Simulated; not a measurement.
A first try at a calculation of the elastic constants of AgBiTeSe, space group P4/mmm, using the program, Python API.

Script `elastic_agbitese.py`:
```python
"""Elastic constants of AgBiTeSe."""

import warnings

import dft as az
import numpy as np

warnings.simplefilter("ignore", az.DeckWarning)

crystal = (
    az.Lattice.from_parameters(4.202193, 4.202193, 6.29225, alpha=90, beta=90, gamma=90)
    .space_group(123, hermann_mauguin="P4/mmm")
    .atom("Ag", (0.0, 0.0, 0.0))
    .atom("Bi", (0.5, 0.5, 0.5))
    .atom("Te", (0.5, 0.5, 0.0))
    .atom("Se", (0.0, 0.0, 0.5))
)

base = (
    crystal.calculation()
    .functional("PBE")
    .occupations("fixed")
    .kpoints(6, 6, 4)
)
done = base.elastic(az.ElasticMode.RELAXED_ION, amplitude=0.003).run(threads=1)
elastic = done.elastic

C = np.asarray(elastic.c_gpa)
for i in range(6):
    for j in range(i, 6):
        if abs(C[i, j]) > 0.05:
            print(f"C{i + 1}{j + 1} = {C[i, j]:.1f} GPa")
print("smallest eigenvalue of C:", round(elastic.stability.min_eigenvalue_gpa, 1), "GPa; tensor positive definite:", elastic.stability.min_eigenvalue_gpa > 0)
# averaged moduli need a positive definite tensor
if elastic.stability.min_eigenvalue_gpa > 0:
    for name, value in elastic.moduli.to_plain().items():
        print(f"{name:14s} {value:9.3f}")
```

```console
$ python elastic_agbitese.py
RunWarning: iter 1: σ=0 fill of 33 bands saw a band overlap (occupied 10.4551 eV > unoccupied 9.8393 eV) — on an unconverged iterate often a transient of an unconverged empty band; one that stands at the close is told there (band_overlap_at_count); if the run fails to converge, the spectrum is likely genuinely metallic at σ=0 — use a smearing of finite width or the tetrahedron method (which not every kind of run takes: see the entry of scf.occupations.method in the input reference), with at least one empty band (raise scf.n_extra_bands, or leave it out; where the count is already the smallest k-point's plane-wave count, raise basis.ecutwfc first)
RunWarning: the bands overlap at the fill by count (33 filled at each k-point of a channel): the highest filled level, 10.522014 eV at k-index 8, stands 0.7074 eV over the lowest empty one, 9.814591 eV at k-index 9, so that a fill of the lowest levels lies lower and no gap is reported. A metal, or a carrier in a host's bands, wants a smearing of finite width or the tetrahedron method (`scf.occupations.method`). A defect's level that its images broaden is meant whole, and this fill is then the right one; a shifted mesh or single k-points narrow the overlap
Traceback (most recent call last):
  File "elastic_agbitese.py", line 25, in <module>
    done = base.elastic(az.ElasticMode.RELAXED_ION, amplitude=0.003).run(threads=1)
  ...
dft.NonConvergedError: elastic constants: the member of strain η1, δ = -6.0e-3 was refused. The lowest bands are filled with no smearing (scf.occupations.method: fixed, or a scf.occupations.width too small to smear), and the least direct gap between the highest filled and the lowest empty band is narrow for the strain: 2.938e-2 eV in the unstrained reference solve (k-index 8) and 2.583e-2 eV here (k-index 26), together less than 15 eV times the strain. Bands that move against each other that fast can have crossed between the two solves and moved apart again, which the two gaps do not show; the elastic constants would then depend on elastic.amplitude. Either make elastic.amplitude more than 4 times smaller, tighten scf.convergence.dr2_threshold (unset: the batch's own, tighter default), and check that a still smaller elastic.amplitude gives the same result; or set scf.occupations.method: fermi_dirac with scf.occupations.width left out (that changes the method: the result is a smeared one, and can differ much where the gap is narrow; this check is not made under a smearing, and the result can still depend on the amplitude or on the k-point mesh: how to check it, for each kind of [...]
The last result that the run could keep is in <dir> where next_state_free_energy_ev on a file's second line is a number, the run has left its state, where lower_state_in_no_save there is true it has gone on to a lower one that no save has, where lower_state_not_kept there is true it has shown a lower one that it does not keep, where withdrawn there is true it has taken that telling back, where relaxation_convergence_pending there is true the relaxation had not been seen to end on it, where checkpoint_pending there is true a resume need not go on from it, and where ended_on there is non_converged, with further_exchange_loops ahead (goes_on_to, as later_telling there has it, where it stands), the run gives no result, that one neither; one whose goes_on_to is unconverged_end is of a structure not shown to be relaxed.
```
(Warnings from the package without file and line, shortened, repeats left out; library frames cut from the traceback.)

Find the fault and give the corrected script.

The fault: fixed occupations, though the bands overlap at this level of theory. The correction:

```diff
--- before
+++ after
@@ -21,3 +21,3 @@
     .functional("PBE")
-    .occupations("fixed")
+    .occupations("fermi_dirac", width=0.1)
     .kpoints(6, 6, 4)
```

After the fix:

```console
$ python elastic_agbitese.py
C11 = 87.7 GPa
C12 = 59.8 GPa
C13 = 22.4 GPa
C22 = 87.7 GPa
C23 = 22.4 GPa
C33 = 101.5 GPa
C44 = 11.5 GPa
C55 = 11.5 GPa
C66 = 49.4 GPa
smallest eigenvalue of C: 11.5 GPa; tensor positive definite: True
k_voigt_gpa       54.485
k_reuss_gpa       54.040
k_hill_gpa        54.263
g_voigt_gpa       25.851
g_reuss_gpa       17.310
g_hill_gpa        21.581
youngs_gpa        57.164
poisson            0.324
```

The mesh is modest for a metal, so energies can be off by several to tens of meV an atom and pressures by half a GPa or more; differences at equal mesh fare better. A positive definite tensor excludes instabilities under uniform strain alone; phonons elsewhere in the zone can still be imaginary. The cell stands under an uneven stress, so these stress-strain coefficients aren't symmetric, and eigenvalues smaller than that stress decide nothing. Spin-orbit coupling, which matters for elements this heavy, is left out. The structure comes from a database of computed cells and needn't be a stable or known phase. The constants belong to the cell that was strained; where it wasn't relaxed first it may be under stress. The whole script took 3.7 min on 1 thread of Arm Neoverse V1, with other jobs on the host, peak memory 0.63 GiB.

(A comment or docstring line of the script was reworded after the run, the code is as it ran.)
